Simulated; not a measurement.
# PbF2: energies, forces and stress near the listed structure

How do energy, forces, pressure and gap of PbF2 change under moves of single atoms, further strains and shifts? Each case is one self-consistent run.

Method: DFT PBE, scalar-relativistic, plane waves, PAW.

1 further run of the same task is left out (set aside as unsound or not needed).

## (1) The starting structure

The structure is cubic, space group Fm-3m (No. 225). The conventional cell has a = 5.940 Å, b = 5.940 Å, c = 5.940 Å, α = 90.00°, β = 90.00°, γ = 90.00°. Pb (site symmetry m-3m) has 8 F at 2.57 Å as nearest neighbours. F (site symmetry -43m) has 4 Pb at 2.57 Å as nearest neighbours.

As a file:

```xyz
3
Lattice="0.0000 2.9699 2.9698 2.9699 0.0000 2.9698 2.9699 2.9699 0.0000" Properties=species:S:1:pos:R:3 pbc="T T T"
Pb    0.0000    0.0000    0.0000
F     1.4849    1.4849    1.4849
F     4.4548    4.4548    4.4548
```

The structure comes from the Crystallography Open Database.

## (2) A change within a subgroup

What differs from the listed cell: strain xx, yy, zz, yz, xz, xy = +0.6, +0.6, -5.4, +0.0, +0.0, +0.0 %.

The input, input.yaml:

```yaml
crystal:
  lattice:
    - [0.0, 2.988738246, 2.810547246]
    - [2.988738246, 0.0, 2.810547246]
    - [2.988738246, 2.988738246, 0.0]
  atoms:
    - { symbol: Pb, position: [0.0, 0.0, 0.0] }
    - { symbol: F, position: [0.25, 0.25, 0.25] }
    - { symbol: F, position: [0.75, 0.75, 0.75] }
basis:
  ecutwfc: 420
kpoints:
  mp_grid: { grid: [8, 8, 8] }
hamiltonian:
  xc: pbe
scf:
  occupations: { method: gaussian, width: 0.02 }
output:
  forces: true
  stress: true
  eigenvalues: true
  populations: true
```

Launch:

```bash
$ dft run input.yaml --threads 1 --pin off --max-ram 1331MiB --backend cpu --events-out ev --progress --plain --runs-dir out
```

Log (excerpt; [...] marks lines left out):

```text
Warning: RAYON_NUM_THREADS=1 ignored (pool sized by the plan → 1); use --threads N
[...]
Pseudopotentials: kind: paw
Pseudopotential: Pb, paw, valence charge 14, recommended cutoff 420 eV (normal), Pb.paw
Pseudopotential: F, paw, valence charge 7, recommended cutoff 420 eV (normal), F.paw
Functional definition: PBE
[...]
Crystal: 3 atoms, lattice volume = 50.211 Å³
Basis set: ecut = 420 eV, 949 PW (Γ), exchange–correlation on 60×60×60 points (8 copies of the dense FFT grid, shifted against one another)
Bands: 18, of which v1, the nominal top of the filled ones, is band 14 counted from 1 (13 counted from 0)
Symmetry: 16 space group operations
Space group: I4/mmm (ITA 139), of the structure as read, at distance tolerance 3.7e-5 Å
k-points: 59 of 512
[...]
SCF iter   1: F=—  HF=-13524.627418 eV  |F-HF|=—  |Δ(HF+E_count)|=         —  Δρ=5.93e-4  dr2=4.68e-5  ethr=1.77e-3  ⟨swp⟩=6.0  Hψ=5200  notcnv=0
[...]
SCF iter   6: F=-13524.627254 eV  HF=-13524.627254 eV  |F-HF|=2.56e-9  |Δ(HF+E_count)|=   8.59e-9  Δρ=2.32e-6  dr2=1.43e-9  ethr=3.57e-10  ⟨swp⟩=5.1  Hψ=4725  notcnv=0
[...]
SCF converged after 6 iterations
Free energy (F): -13524.627254 eV
[...]
E sigma→0 (E₀):  -13524.627254 eV
Fermi energy:    7.814888 eV
[...]
--- Forces (eV/Å), atoms counted from 1 ---
  atom   1  Pb    -0.00000000     0.00000000    -0.00000000
  atom   2  F     -0.00000000    -0.00000000     0.00000000
  atom   3  F     -0.00000000     0.00000000     0.00000000
[...]
--- Stress (GPa, compression-positive) ---
        4.615121       0.000000       0.000000
        0.000000       4.615121       0.000000
        0.000000      -0.000000       7.782110
  P = ⅓ Tr σ = 5.6708 GPa (56.708 kbar)
--- Band table (eV; the first three rows and the last of 59) ---
  k-point 0: bands = ["-15.7936", "-15.0976", "-8.9170", "-8.9170", "-8.8760", "-8.8370", "-8.8229", "0.9259", "2.7961", "2.9428", "2.9428", "3.2520", "3.2520", "3.6989", "12.2283", "12.5181", "12.5181", "16.3439"]
[...]
--- Löwdin populations: 3 sites ---
  site symbol       q [e]
     0     Pb     12.8522
     1      F      7.5338
     2      F      7.5338
  spilling = 0.002865 (of n_electrons = 28.000000)
```

Run time: 2 s. Hardware: 1 thread of an x86-64 CPU, shared host; peak memory 0.44 GiB.

Per atom:

| atom | Löwdin electrons |
| --- | --- |
| Pb1 | 12.85 |
| F2 | 7.53 |
| F3 | 7.53 |

## (3) One atom moved

Against the listed cell: atom 2 (F) moved by 0.23 Å.

The input, input.yaml:

```yaml
crystal:
  lattice:
    - [0.0, 2.96985, 2.96985]
    - [2.96985, 0.0, 2.96985]
    - [2.96985, 2.96985, 0.0]
  atoms:
    - { symbol: Pb, position: [0.0, 0.0, 0.0] }
    - { symbol: F, position: [0.212119299, 0.287880701, 0.287880701] }
    - { symbol: F, position: [0.75, 0.75, 0.75] }
basis:
  ecutwfc: 420
kpoints:
  mp_grid: { grid: [8, 8, 8] }
hamiltonian:
  xc: pbe
scf:
  occupations: { method: gaussian, width: 0.02 }
output:
  forces: true
  stress: true
  eigenvalues: true
```

Launch:

```bash
$ dft run input.yaml --threads 1 --pin off --max-ram 1331MiB --backend cpu --events-out ev --progress --plain --runs-dir out
```

Log (excerpt; [...] marks lines left out):

```text
Warning: RAYON_NUM_THREADS=1 ignored (pool sized by the plan → 1); use --threads N
[...]
[... 4 set-up lines as earlier in the session ...]
[...]
Crystal: 3 atoms, lattice volume = 52.388 Å³
Basis set: ecut = 420 eV, 965 PW (Γ), exchange–correlation on 60×60×60 points (8 copies of the dense FFT grid, shifted against one another)
Bands: 18, of which v1, the nominal top of the filled ones, is band 14 counted from 1 (13 counted from 0)
Symmetry: 4 space group operations
Space group: Imm2 (ITA 44), of the structure as read, at distance tolerance 3.7e-5 Å
k-points: 95 of 512 (time reversal used)
[...]
SCF iter   1: F=—  HF=-13524.635037 eV  |F-HF|=—  |Δ(HF+E_count)|=         —  Δρ=6.88e-4  dr2=1.13e-4  ethr=1.77e-3  ⟨swp⟩=6.1  Hψ=8426  notcnv=0
[...]
SCF iter   6: F=-13524.634769 eV  HF=-13524.634769 eV  |F-HF|=4.16e-8  |Δ(HF+E_count)|=   5.62e-8  Δρ=1.41e-5  dr2=5.20e-8  ethr=3.57e-10  ⟨swp⟩=5.0  Hψ=7463  notcnv=0
[...]
SCF converged after 6 iterations
Free energy (F): -13524.634769 eV
[...]
E sigma→0 (E₀):  -13524.634769 eV
Fermi energy:    7.206591 eV
[...]
--- Forces (eV/Å), atoms counted from 1 ---
  atom   1  Pb     0.18601610     0.00000000    -0.00000000
  atom   2  F     -0.60397861    -0.00000000     0.00000000
  atom   3  F      0.41797143     0.00000000    -0.00000000
[...]
--- Stress (GPa, compression-positive) ---
        3.266086       0.000000      -0.000000
        0.000000       2.789934      -2.054351
       -0.000000      -2.054351       2.789934
  P = ⅓ Tr σ = 2.9487 GPa (29.487 kbar)
--- Band table (eV; the first three rows and the last of 95) ---
  k-point 0: bands = ["-16.1513", "-15.5164", "-9.5064", "-9.4884", "-9.4874", "-9.4321", "-9.4276", "0.3124", "2.4106", "2.4560", "2.5048", "2.8216", "3.0765", "3.1001", "11.4824", "11.6779", "12.1530", "15.5163"]
[...]
```

It took 4.2 s on 1 thread of an x86-64 CPU, shared host; peak memory 0.49 GiB.

Sizes of the forces (eV/Å): Pb1 0.19, F2 0.60, F3 0.42.

## (4) A single atom displaced

The change: atom 2 (F) moved by 0.15 Å.

Changes to input.yaml since step 3:

```diff
@@ -7,3 +7,3 @@
     - { symbol: Pb, position: [0.0, 0.0, 0.0] }
-    - { symbol: F, position: [0.212119299, 0.287880701, 0.287880701] }
+    - { symbol: F, position: [0.2144527501, 0.246174891, 0.2539126555] }
     - { symbol: F, position: [0.75, 0.75, 0.75] }
```

Launch:

```bash
$ dft run input.yaml --threads 1 --pin off --max-ram 1331MiB --backend cpu --events-out ev --progress --plain --runs-dir out
```

Log (excerpt; [...] marks lines left out):

```text
Warning: RAYON_NUM_THREADS=1 ignored (pool sized by the plan → 1); use --threads N
[...]
[... 4 set-up lines as earlier in the session ...]
[...]
Crystal: 3 atoms, lattice volume = 52.388 Å³
Basis set: ecut = 420 eV, 965 PW (Γ), exchange–correlation on 60×60×60 points (8 copies of the dense FFT grid, shifted against one another)
Bands: 18, of which v1, the nominal top of the filled ones, is band 14 counted from 1 (13 counted from 0)
Symmetry: 1 space group operations
Space group: P1 (ITA 1), of the structure as read, at distance tolerance 3.7e-5 Å
k-points: 260 of 512 (time reversal used)
[...]
SCF iter   1: F=—  HF=-13524.672241 eV  |F-HF|=—  |Δ(HF+E_count)|=         —  Δρ=5.69e-4  dr2=6.92e-5  ethr=1.77e-3  ⟨swp⟩=6.0  Hψ=23044  notcnv=0
[...]
SCF iter   6: F=-13524.671954 eV  HF=-13524.671954 eV  |F-HF|=1.30e-8  |Δ(HF+E_count)|=   4.77e-8  Δρ=1.34e-5  dr2=5.46e-8  ethr=3.57e-10  ⟨swp⟩=4.9  Hψ=18927  notcnv=0
[...]
SCF converged after 6 iterations
Free energy (F): -13524.671954 eV
[...]
E sigma→0 (E₀):  -13524.671954 eV
Fermi energy:    7.208409 eV
[...]
--- Forces (eV/Å), atoms counted from 1 ---
  atom   1  Pb    -0.04001875    -0.07745019    -0.09488506
  atom   2  F      0.05753219     0.24621529     0.30597991
  atom   3  F     -0.01751961    -0.16877091    -0.21110328
[...]
--- Stress (GPa, compression-positive) ---
        2.464480       1.039354       0.839709
        1.039354       2.547148       0.155959
        0.839709       0.155959       2.594467
  P = ⅓ Tr σ = 2.5354 GPa (25.354 kbar)
--- Band table (eV; the first three rows and the last of 260) ---
  k-point 0: bands = ["-16.1333", "-15.5150", "-9.5055", "-9.5020", "-9.4898", "-9.4414", "-9.4411", "0.3043", "2.4604", "2.4779", "2.4990", "2.8744", "3.0114", "3.0823", "11.5320", "11.6909", "11.9778", "15.5420"]
[...]
```

It took 9.9 s on 1 thread of an x86-64 CPU, shared host; peak memory 0.62 GiB.

## (5) Variant: symmetry.detect false, occupations.method methfessel_paxton, occupations.width 0.01

Changes to input.yaml since step 4:

```diff
@@ -9,2 +9,3 @@
     - { symbol: F, position: [0.75, 0.75, 0.75] }
+  symmetry: { detect: false }
 basis:
@@ -16,6 +17,6 @@
 scf:
-  occupations: { method: gaussian, width: 0.02 }
+  occupations: { method: methfessel_paxton, width: 0.01 }
 output:
   forces: true
+  eigenvalues: true
   stress: true
-  eigenvalues: true
```

Launch:

```bash
$ dft run input.yaml --threads 1 --pin off --max-ram 1331MiB --backend cpu --events-out ev --progress --plain --runs-dir out
```

Log (excerpt; [...] marks lines left out):

```text
Warning: RAYON_NUM_THREADS=1 ignored (pool sized by the plan → 1); use --threads N
[...]
[... 4 set-up lines as earlier in the session ...]
[...]
Crystal: 3 atoms, lattice volume = 52.388 Å³
Basis set: ecut = 420 eV, 965 PW (Γ), exchange–correlation on 60×60×60 points (8 copies of the dense FFT grid, shifted against one another)
Bands: 18, of which v1, the nominal top of the filled ones, is band 14 counted from 1 (13 counted from 0)
[... 1 set-up line as earlier in the session ...]
k-points: 260 of 512 (time reversal used)
[...]
SCF iter   1: F=—  HF=-13524.672211 eV  |F-HF|=—  |Δ(HF+E_count)|=         —  Δρ=5.68e-4  dr2=6.86e-5  ethr=1.77e-3  ⟨swp⟩=6.1  Hψ=23000  notcnv=0
[...]
Free energy (F): -13524.671954 eV
[...]
E sigma→0 (E₀):  -13524.671954 eV
Fermi energy:    7.208409 eV
Step filling:    the computed levels leave a gap of 4.2458 eV = 424.6 smearing widths at the electron count; against every level under it full and every level over it empty, smearing changes F+E_penalty+E_count by +0.00e0 meV and its σ→0 estimate by +0.00e0 meV
[...]
--- Forces (eV/Å), atoms counted from 1 ---
  atom   1  Pb    -0.04001873    -0.07745084    -0.09488579
  atom   2  F      0.05753214     0.24621534     0.30598000
  atom   3  F     -0.01751959    -0.16877110    -0.21110352
[...]
--- Stress (GPa, compression-positive) ---
        2.464478       1.039356       0.839710
        1.039356       2.547146       0.155958
        0.839710       0.155958       2.594465
  P = ⅓ Tr σ = 2.5354 GPa (25.354 kbar)
--- Band table (eV; the first three rows and the last of 260) ---
  k-point 0: bands = ["-16.1333", "-15.5150", "-9.5055", "-9.5020", "-9.4898", "-9.4414", "-9.4411", "0.3043", "2.4604", "2.4779", "2.4990", "2.8743", "3.0114", "3.0823", "11.5320", "11.6909", "11.9778", "15.5420"]
[...]
```

It took 10 s on 1 thread of an x86-64 CPU, shared host; peak memory 0.62 GiB.

| run | ending | energy change | pressure (GPa) | gap (eV) | force (eV/Å) | cycles | time |
| --- | --- | --- | --- | --- | --- | --- | --- |
| step 4 | converged | 0 | 2.5 | 4.25 | 0.40 | 6 | 9.9 s |
| variant | converged | 0.0 meV/atom (σ→0) | 2.5 | 4.25 | 0.40 | 6 | 10 s |

The changed input (use of symmetry and smearing) leaves the energy the same to the digits printed.

## (6) A distortion of lower symmetry

Against the listed cell: strain xx, yy, zz, yz, xz, xy = +6.0, +3.0, +6.0, +0.0, +0.0, +0.0 %.

The input, input.yaml:

```yaml
crystal:
  lattice:
    - [0.0, 3.0579060525, 3.1470015525]
    - [3.1470015525, 0.0, 3.1470015525]
    - [3.1470015525, 3.0579060525, 0.0]
  atoms:
    - { symbol: Pb, position: [0.0, 0.0, 0.0] }
    - { symbol: F, position: [0.25, 0.25, 0.25] }
    - { symbol: F, position: [0.75, 0.75, 0.75] }
basis:
  ecutwfc: 420
kpoints:
  mp_grid: { grid: [8, 8, 8] }
hamiltonian:
  xc: pbe
scf:
  occupations: { method: gaussian, width: 0.02 }
output:
  forces: true
  stress: true
  eigenvalues: true
```

Launch:

```bash
$ dft run input.yaml --threads 1 --pin off --max-ram 1331MiB --backend cpu --events-out ev --progress --plain --runs-dir out
```

Log (excerpt; [...] marks lines left out):

```text
Warning: RAYON_NUM_THREADS=1 ignored (pool sized by the plan → 1); use --threads N
[...]
[... 4 set-up lines as earlier in the session ...]
[...]
Crystal: 3 atoms, lattice volume = 60.569 Å³
Basis set: ecut = 420 eV, 1219 PW (Γ), exchange–correlation on 60×60×60 points (8 copies of the dense FFT grid, shifted against one another)
Bands: 18, of which v1, the nominal top of the filled ones, is band 14 counted from 1 (13 counted from 0)
[... 1 set-up line as earlier in the session ...]
Space group: I4/mmm (ITA 139), of the structure as read, at distance tolerance 3.9e-5 Å
k-points: 59 of 512
[...]
SCF iter   1: F=—  HF=-13524.574008 eV  |F-HF|=—  |Δ(HF+E_count)|=         —  Δρ=5.23e-4  dr2=6.55e-5  ethr=1.77e-3  ⟨swp⟩=6.1  Hψ=5251  notcnv=0
[...]
SCF iter   6: F=-13524.573963 eV  HF=-13524.573963 eV  |F-HF|=7.13e-9  |Δ(HF+E_count)|=   1.17e-7  Δρ=2.23e-6  dr2=1.36e-9  ethr=3.57e-10  ⟨swp⟩=5.0  Hψ=4383  notcnv=0
[...]
SCF converged after 6 iterations
Free energy (F): -13524.573963 eV
[...]
E sigma→0 (E₀):  -13524.573963 eV
Fermi energy:    5.125462 eV
[...]
--- Forces (eV/Å), atoms counted from 1 ---
  atom   1  Pb     0.00000000    -0.00000000    -0.00000000
  atom   2  F      0.00000000    -0.00000000    -0.00000000
  atom   3  F      0.00000000     0.00000000     0.00000000
[...]
--- Stress (GPa, compression-positive) ---
       -6.328489       0.000000      -0.000000
       -0.000000      -4.778556      -0.000000
       -0.000000      -0.000000      -6.328489
  P = ⅓ Tr σ = -5.8118 GPa (-58.118 kbar)
--- Band table (eV; the first three rows and the last of 59) ---
  k-point 0: bands = ["-17.1003", "-16.7022", "-11.4899", "-11.4899", "-11.4780", "-11.4740", "-11.4682", "-1.7371", "1.3022", "1.3447", "1.3447", "1.7204", "1.7204", "1.8857", "9.3692", "9.4910", "9.4910", "13.1077"]
[...]
```

It took 1.9 s on 1 thread of an x86-64 CPU, shared host; peak memory 0.45 GiB.

(Part 1 of 2 ends here.)
